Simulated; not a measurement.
# CrTe2: relaxing the atoms, single point and relaxing cell and atoms, part 2 of 2

The task, for CrTe2: 3 runs in a chain (relaxing the atoms, single point and relaxing cell and atoms).

DFT PBE, scalar-relativistic, plane waves, PAW, and further levels as typed in the inputs. The steps go on from the part before.

## Step 4: Relaxing cell and atoms: PBE+D3(BJ), mesh 16×16×10

Contents of input.yaml:

```yaml
crystal:
  lattice:
    - [3.81, 0.0, 0.0]
    - [-1.905, 3.2995567884, 0.0]
    - [0.0, 0.0, 6.13]
  atoms:
    - { symbol: Cr, position: [0.0, 0.0, 0.0], spin: 3.0 }
    - { symbol: Te, position: [0.3333333333, 0.6666666667, 0.2545] }
    - { symbol: Te, position: [0.6666666667, 0.3333333333, 0.7455] }
magnetization:
  spin_polarized: true
scf:
  occupations: { method: fermi_dirac, width: 0.05 }
output:
  forces: true
  stress: true
  populations: true
hamiltonian:
  dispersion: d3bj
  xc: pbe
relax:
  f_tol: 0.005
  cell: { stress_tol: 0.05 }
kpoints:
  mp_grid: { grid: [16, 16, 10] }
```

Run with:

```bash
$ dft run input.yaml --threads 4 --pin off --max-ram 8192MiB --backend cpu --events-out ev --progress --plain --runs-dir out
```

Standard output:

```text
Warning: RAYON_NUM_THREADS=4 ignored (pool sized by the plan → 4); use --threads N
Engine: dft, x86_64-unknown-linux-gnu
Pseudopotentials: kind: paw
Pseudopotential: Cr, paw, valence charge 14, recommended cutoff 420 eV (normal), Cr.paw
Pseudopotential: Te, paw, valence charge 16, recommended cutoff 420 eV (normal), Te.paw
Functional definition: PBE
  parameter kappa = 0.804
  parameter beta = 0.06672455060314922
  exchange = pbe_x(kappa = kappa, mu = beta*pi^2/3)
  correlation = pbe_c(beta = beta)
Crystal: 3 atoms, lattice volume = 77.062 Å³
Basis set: ecut = 420 eV, 1485 PW (Γ), exchange–correlation on 54×54×90 points (8 copies of the dense FFT grid, shifted against one another)
Bands: 30, of which v1, the nominal top of the filled ones, is band 23 counted from 1 (22 counted from 0)
Symmetry: 12 space group operations
Space group: P-3m1 (ITA 164), of the structure as read, at distance tolerance 4.3e-5 Å
Magnetic group: BNS 164.85 (UNI 1315), of the structure as read, at distance tolerance 4.3e-5 Å
k-points: 264 of 2560
Non-local potential: Cr, projectors of the file, l = 0: 3, l = 1: 2, l = 2: 3, l = 3: 1
Non-local potential: Te, projectors of the file, l = 0: 2, l = 1: 2, l = 2: 2, l = 3: 2
PAW form: soft (Blöchl's): semilocal exchange-correlation on the pseudo side does not see the compensation charge
PAW one-centre angular grid: Cr, 590 points (default); XC on 64 Gauss nodes
PAW one-centre angular grid: Te, 590 points (default); XC on 64 Gauss nodes
Initial density: superposition of atomic densities (chi_scale 0.1, normalization cell)
Starting moments: Σ|m| = 3 μB on 1 of 3 sites
Initial wavefunctions: pseudopotential atomic-orbital guess
Functional: x = pbe(κ = 0.804, μ = 0.2195149727645171), c = pbe(β = 0.06672455060314922)
SCF iter   1: F=—  HF=-17340.374261 eV  |F-HF|=—  |Δ(HF+E_count)|=         —  Δρ=4.16e-2 (↑4.16e-2 ↓3.11e-2)  dr2=3.97e0  dr2_m=1.07e-1  M=2.340 μB ∫|m|=3.027 μB  β_m=0.30  ethr=3.10e-3  ⟨swp⟩=6.4  Hψ=68091  notcnv=0
Mixer restart at iter 1: flushing history
preconditioner: auto → Kerker (q_TF=auto, 2.503 Å⁻¹)  [metal: Δε(μ)=0.001 eV  Ē_g=8.171 eV  σ=0.050 eV  W_gap=0.01  n_scr=22 (ndim 8)  ℏωp=17.9 eV  f_vac=0.006  D(μ)=1.83/eV (n_scr^D=10)]
spin=Collinear: Kerker preconditioning applied to the charge; magnetization (m = ρ↑ − ρ↓) channel mixes plain (no charge-response kernel on spin).
SCF iter   2: F=—  HF=-17339.920052 eV  |F-HF|=—  |Δ(HF+E_count)|=   4.54e-1  Δρ=1.92e-2 (↑1.58e-2 ↓1.92e-2)  dr2=8.53e-1  dr2_m=5.70e-2  M=2.398 μB ∫|m|=3.126 μB  β_m=0.40  ethr=3.10e-3  ⟨swp⟩=2.8  Hψ=35337  notcnv=0  defer=914
SCF iter   3: F=—  HF=-17339.767271 eV  |F-HF|=—  |Δ(HF+E_count)|=   1.53e-1  Δρ=9.66e-3 (↑9.66e-3 ↓9.13e-3)  dr2=1.60e-1  dr2_m=3.54e-2  M=2.426 μB ∫|m|=3.218 μB  β_m=0.70  ethr=1.85e-3  ⟨swp⟩=2.0  Hψ=21681  notcnv=0  defer=910
SCF iter   4: F=—  HF=-17339.767487 eV  |F-HF|=—  |Δ(HF+E_count)|=         —  Δρ=6.26e-3 (↑6.26e-3 ↓1.90e-3)  dr2=6.19e-2  dr2_m=9.89e-3  M=2.455 μB ∫|m|=3.385 μB  β_m=0.70  ethr=3.49e-4  ⟨swp⟩=2.3  Hψ=27358  notcnv=0  defer=920
Mixer restart at iter 4: flushing history
SCF iter   5: F=—  HF=-17339.761828 eV  |F-HF|=—  |Δ(HF+E_count)|=   5.66e-3  Δρ=1.33e-3 (↑1.33e-3 ↓1.22e-3)  dr2=1.64e-2  dr2_m=5.67e-5  M=2.439 μB ∫|m|=3.370 μB  β_m=0.71  ethr=1.35e-4  ⟨swp⟩=2.2  Hψ=20499  notcnv=0  defer=920
SCF iter   6: F=—  HF=-17339.760193 eV  |F-HF|=—  |Δ(HF+E_count)|=   1.64e-3  Δρ=1.36e-3 (↑1.36e-3 ↓5.98e-4)  dr2=8.90e-3  dr2_m=3.29e-4  M=2.443 μB ∫|m|=3.388 μB  β_m=0.73  ethr=3.56e-5  ⟨swp⟩=2.0  Hψ=31748  notcnv=0  defer=934
SCF iter   7: F=—  HF=-17339.759008 eV  |F-HF|=—  |Δ(HF+E_count)|=   1.18e-3  Δρ=1.29e-3 (↑1.29e-3 ↓4.15e-4)  dr2=2.47e-3  dr2_m=1.75e-4  M=2.433 μB ∫|m|=3.383 μB  β_m=0.87  ethr=1.94e-5  ⟨swp⟩=2.0  Hψ=20616  notcnv=0  defer=938
SCF iter   8: F=—  HF=-17339.759413 eV  |F-HF|=—  |Δ(HF+E_count)|=   4.05e-4  Δρ=1.70e-4 (↑1.70e-4 ↓1.36e-4)  dr2=1.36e-4  dr2_m=2.18e-6  M=2.436 μB ∫|m|=3.389 μB  β_m=0.93  ethr=5.36e-6  ⟨swp⟩=2.0  Hψ=26017  notcnv=0  defer=940
SCF iter   9: F=—  HF=-17339.759451 eV  |F-HF|=—  |Δ(HF+E_count)|=   3.82e-5  Δρ=1.58e-4 (↑1.58e-4 ↓7.25e-5)  dr2=7.34e-5  dr2_m=1.70e-6  M=2.436 μB ∫|m|=3.390 μB  β_m=0.97  ethr=2.96e-7  ⟨swp⟩=2.0  Hψ=20154  notcnv=0  defer=940
SCF iter  10: F=—  HF=-17339.759464 eV  |F-HF|=—  |Δ(HF+E_count)|=   1.31e-5  Δρ=2.66e-5 (↑2.26e-5 ↓2.66e-5)  dr2=3.35e-6  dr2_m=1.03e-8  M=2.436 μB ∫|m|=3.390 μB  β_m=0.98  ethr=1.59e-7  ⟨swp⟩=2.0  Hψ=19381  notcnv=0  defer=940
SCF iter  11: F=—  HF=-17339.759465 eV  |F-HF|=—  |Δ(HF+E_count)|=   1.36e-6  Δρ=7.86e-6 (↑7.86e-6 ↓6.19e-6)  dr2=2.11e-7  dr2_m=3.88e-9  M=2.436 μB ∫|m|=3.389 μB  β_m=0.99  ethr=7.28e-9  ⟨swp⟩=2.1  Hψ=20553  notcnv=0  defer=940
SCF iter  12: F=—  HF=-17339.759465 eV  |F-HF|=—  |Δ(HF+E_count)|=   1.15e-7  Δρ=4.27e-6 (↑3.01e-6 ↓4.27e-6)  dr2=6.60e-8  dr2_m=5.34e-10  M=2.436 μB ∫|m|=3.389 μB  β_m=1.00  ethr=4.59e-10  ⟨swp⟩=2.0  Hψ=25859  notcnv=0  defer=940
SCF iter  13: F=—  HF=-17339.759465 eV  |F-HF|=—  |Δ(HF+E_count)|=   2.55e-8  Δρ=6.43e-6 (↑6.43e-6 ↓3.22e-6)  dr2=1.15e-7  dr2_m=2.08e-9  M=2.436 μB ∫|m|=3.389 μB  β_m=1.00  ethr=1.43e-10  ⟨swp⟩=2.2  Hψ=20377  notcnv=0  defer=940
SCF iter  14: F=-17339.759465 eV  HF=-17339.759465 eV  |F-HF|=4.58e-10  |Δ(HF+E_count)|=   9.13e-9  Δρ=4.14e-7 (↑4.14e-7 ↓2.10e-7)  dr2=5.57e-10  dr2_m=1.20e-11  M=2.436 μB ∫|m|=3.389 μB  ethr=1.43e-10  ⟨swp⟩=2.6  Hψ=46312  notcnv=0
SCF 1 converged in 14 iterations: F = -17339.759465 eV  dr2 = 5.57e-10
relax step   1: F+E_penalty+E_count = -17339.75946536 eV  Δ(F+E_penalty+E_count) = +0.000e0 eV  max|allowed force component| = 6.764e-2 eV/Å  Δτ_max = 0.0000 Å  P = -2.673 GPa  Ω = 77.062 Å³  (14 SCF iters, dr2 threshold 1.00e-7 eV, accepted)
[... from here on, the SCF cycles and remarks between the steps are left out ...]
relax step   2: F+E_penalty+E_count = -17339.74282602 eV  Δ(F+E_penalty+E_count) = +1.664e-2 eV  max|allowed force component| = 4.631e-1 eV/Å  Δτ_max = 0.1272 Å  P = +2.120 GPa  Ω = 68.104 Å³  energy of the carried Pulay correction = +1.974e-3 eV  (11 SCF iters, dr2 threshold 3.00e-7 eV, rejected (line search))
relax step   3: F+E_penalty+E_count = -17339.77354466 eV  Δ(F+E_penalty+E_count) = -1.408e-2 eV  max|allowed force component| = 4.835e-1 eV/Å  Δτ_max = 0.0096 Å  P = +1.720 GPa  Ω = 72.409 Å³  energy of the carried Pulay correction = +9.958e-4 eV  (12 SCF iters, accepted)
relax step   4: F+E_penalty+E_count = -17339.80021003 eV  Δ(F+E_penalty+E_count) = -2.667e-2 eV  max|allowed force component| = 3.370e-2 eV/Å  Δτ_max = 0.0467 Å  P = -0.100 GPa  Ω = 72.616 Å³  energy of the carried Pulay correction = +9.503e-4 eV  (8 SCF iters, dr2 threshold 3.00e-7 eV, accepted)
relax step   5: F+E_penalty+E_count = -17339.80087674 eV  Δ(F+E_penalty+E_count) = -6.667e-4 eV  max|allowed force component| = 8.747e-3 eV/Å  Δτ_max = 0.0095 Å  P = +0.015 GPa  Ω = 72.188 Å³  energy of the carried Pulay correction = +1.045e-3 eV  (8 SCF iters, dr2 threshold 1.45e-7 eV, accepted)
relax step   6: F+E_penalty+E_count = -17339.80090428 eV  Δ(F+E_penalty+E_count) = -2.754e-5 eV  max|allowed force component| = 3.013e-5 eV/Å  Δτ_max = 0.0012 Å  P = -0.001 GPa  Ω = 72.240 Å³  energy of the carried Pulay correction = +1.033e-3 eV  (8 SCF iters, dr2 threshold 4.78e-9 eV, accepted)
relax step   7: F+E_penalty+E_count = -17339.79990502 eV  Δ(F+E_penalty+E_count) = +9.993e-4 eV  max|allowed force component| = 1.022e-4 eV/Å  Δτ_max = 0.0000 Å  P = -0.001 GPa  Ω = 72.240 Å³  stress off target by 1.13e-3 GPa  SCF on the basis re-selected at this cell (its energy is not comparable with the rows above)  (10 SCF iters)
basis re-selected at this cell: Δ(F+E_penalty+E_count) = +9.993e-4 eV, ΔP = +0.000 GPa vs the last step (what re-selecting the basis moved, of the pressure what is left beyond the Pulay correction that the steps carried, after the strain that the cell walked since its last selection, with what the two solves' SCF thresholds leave and, on support functions, any second-order correction that the steps lacked; it is no measure of the basis error at this ecutwfc). The dense FFT grid was sized anew with the basis: this SCF ran on 27×27×40 points, the steps before it on 27×27×45, so part of this shift can come from that change (see relax.cell in the input reference). This SCF's stress stands 1.13e-3 GPa from its target on what of the cell is left free (relax.cell.stress_tol is 5.00e-2 GPa) and its largest allowed force component is 1.02e-4 eV/Å (relax.f_tol is 5.00e-3 eV/Å): within both
SCF converged after 10 iterations
Magnetization: 2.4012 μB (24.2006 up, 21.7994 down)
Absolute magnetization: 3.2505 μB (∫|ρ↑−ρ↓|, with the PAW one-centre terms)
Spin contamination: 0.2341 ħ² per cell (⟨S²⟩ above its minimum at these occupations)
Per-site moments (μB) at R_I (Å): [(2.5885531121005094, 1.0992506063141392), (-0.1282757986507649, 1.0992506063141392), (-0.12827579865076486, 1.0992506063141392)]
Free energy (F): -17339.799905 eV
Harris-Foulkes:  -17339.799905 eV  (|F-HF|=0.00e0)
Internal energy: -17339.787845 eV  (E = F + TS)
E sigma→0 (E₀):  -17339.793875 eV
Entropy (-TS):   -0.012060 eV (-4.020 meV/atom)
Fermi energy:    11.476232 eV
--- Per-component energies (eV) ---
  E_band       = -678.921642
  E_kinetic    = 705.503681
  E_local      = -4058.991808  (includes V_loc(G=0)·N_el)
  E_nonlocal   = -537.362612
  E_hartree    = 2301.454625
  E_xc         = -388.225890
  E_vxc        = -386.431003  (∫ρ·V_xc dr)
  E_paw        = -10523.331283  (= ΣΔE_a)
  E_vpaw       = -1004.549277  (= ΣTr[D̂ρ^β])
  E_aug_tail   = 0.000019  (compensation charges beyond the density's cutoff)
  E_ewald      = -4837.196363
  E_disp       = -1.638213  (pairwise vdW)
  E_smearing   = -0.012060  (= −TS)
  E_closure    = 0.000000  (closes the sum)
  Σ components = -17339.799905   (vs F -17339.799905, Δ=0.00e0)
--- Forces (eV/Å), atoms counted from 1 ---
  atom   1  Cr    -0.00000000     0.00000000     0.00000000
  atom   2  Te     0.00000000     0.00000000     0.00010216
  atom   3  Te    -0.00000000    -0.00000000    -0.00010216
  max |Σ_I F_I| component: 2.31e-18 eV/Å
--- Stress (GPa, compression-positive) ---
       -0.001130      -0.000000       0.000000
       -0.000000      -0.001130       0.000000
        0.000000       0.000000      -0.000921
  P = ⅓ Tr σ = -0.0011 GPa (-0.011 kbar)
--- Band table (eV; the first three rows and the last of 528) ---
  k-point 0 ↑: bands = ["-60.9404", "-32.3170", "-32.3170", "-32.3148", "-25.1325", "-25.1325", "-25.1243", "-25.1243", "-25.1156", "-25.1156", "-25.1110", "-25.1090", "-25.1090", "-25.1083", "-1.3915", "0.8472", "5.7799", "8.9527", "8.9527", "10.2593", "10.2593", "10.4020", "12.7112", "12.7112", "13.2009", "13.9581", "13.9581", "16.4014", "18.1793", "18.9744"]
[... 3 lines left out ...]
--- Relaxed structure (6 steps of the walk, 5 accepted, 1 SCFs on fresh bases) ---
  F+E_penalty+E_count = -17339.79990502 eV   max|allowed force component| = 1.022e-4 eV/Å   (the final SCF, on the basis selected at the relaxed cell)
  cell:  # Å, volume = 72.2402 Å³
    - [3.74836774403598, 1.4522314953536563e-33, -2.0163451746139372e-17]
    - [-1.87418387201799, 3.246181689061325, 1.0081725873069683e-17]
    - [-3.244145910870992e-17, -6.935758289904733e-33, 5.9369549223532365]
  atoms:
    - { symbol: Cr, position: [-5.445934761238405e-35, -5.83693528522564e-35, 8.48967443381798e-19] }
    - { symbol: Te, position: [0.3333333333333333, 0.6666666666666666, 0.2619177002406485] }
    - { symbol: Te, position: [0.6666666666666665, 0.3333333333333333, 0.7380822997593515] }
--- Löwdin populations: 3 sites ---
  site symbol       q [e]    m [muB]
     0     Cr     13.6939     2.8785
     1     Te     16.0586    -0.2459
     2     Te     16.0586    -0.2459
  spilling = 0.004104 (of n_electrons = 46.000000)
```

Wall time 67 s (4 threads of Intel Xeon 6975P-C (Granite Rapids), shared host); peak memory 1.1 GiB.

Step by step:

| step | E - E(step 1) (eV/cell) | largest force component (eV/Å) | pressure (GPa) | volume (Å³) |
| --- | --- | --- | --- | --- |
| 1 | 0.0000 | 0.0676 | -2.67 | 77.06 |
| 2 | 0.0166 | 0.4631 | 2.12 | 68.10 |
| 3 | -0.0141 | 0.4835 | 1.72 | 72.41 |
| 4 | -0.0407 | 0.0337 | -0.10 | 72.62 |
| 5 | -0.0414 | 0.0087 | 0.02 | 72.19 |
| 6 | -0.0414 | 0.0000 | 0.00 | 72.24 |
| 7 | -0.0404 | 0.0001 | 0.00 | 72.24 |

Step 1 is the start. Step 7 repeats the geometry before it on a plane-wave basis chosen anew for that cell, so its energy need not be comparable with the rows above. Step 2 was tried and not accepted.

|  | before | after | change |
| --- | --- | --- | --- |
| a (Å) | 3.810 | 3.748 | -1.6 % |
| b (Å) | 3.810 | 3.748 | -1.6 % |
| c (Å) | 6.130 | 5.937 | -3.1 % |
| volume (Å³/atom) | 25.69 | 24.08 | -6.3 % |
| shortest distance (Å) | 2.697 | 2.665 | -1.2 % |
| space group (0.01 Å) | P-3m1 | P-3m1 | same |

The run keeps the 12 symmetry operations of the start, so it could not have lowered the symmetry.

By site:

| atom | moment in the atom's sphere (μB) | Löwdin electrons |
| --- | --- | --- |
| Cr1 | 2.59 | 13.69 |
| Te2 | -0.13 | 16.06 |
| Te3 | -0.13 | 16.06 |

The Löwdin counts miss 0.19 of the 46 electrons, which the atomic orbitals do not span, so they are no charges.

## Step 5: The runs side by side

What follows sums up all 2 parts.

| step | level | k mesh | volume (Å³/atom) | pressure (GPa) | energy above the lowest (meV/atom) | gap on the mesh (eV) | moment (μB/cell) | largest site moment (μB) | time |
| --- | --- | --- | --- | --- | --- | --- | --- | --- | --- |
| 2 | PBE | 16×16×10 | 27.33 | -1.4 | 0.0 | 0.00 | 2.52 | 2.77 | 43 s |
| 3 | PBE | 18×18×11 | 27.33 | -1.4 | 0.2 | 0.00 | 2.52 | 2.77 | 81 s |
| 4 | PBE+D3(BJ) | 16×16×10 | 24.08 | 0.0 | n/a | 0.00 | 2.40 | 2.59 | 67 s |

Energies compare only among runs of one formula, size, charge, level and basis; each such set counts from its lowest member.

| quantity | value |
| --- | --- |
| relaxed cell, step 4 | a = 3.748 Å, b = 3.748 Å, c = 5.937 Å, α = 90.00°, β = 90.00°, γ = 120.00° |

In words: A measured lattice constant a of CrTe2 is 3.79 Å (quoted in “Room-temperature intrinsic ferromagnetism in epitaxial CrTe2 ultrathin films”, 2021, pmc:8093203); the calculated 3.748 Å misses it by -1.1 %. That is the cell relaxed with PBE+D3(BJ), without thermal expansion or zero-point motion. Other magnetic orders or occupations could lie lower; they were not searched in full. Spin-orbit coupling is left out for Te. Layers here are held mostly by dispersion, which the runs without a D3 or D4 term lack, so their spacing and the stiffness across them are unreliable there.
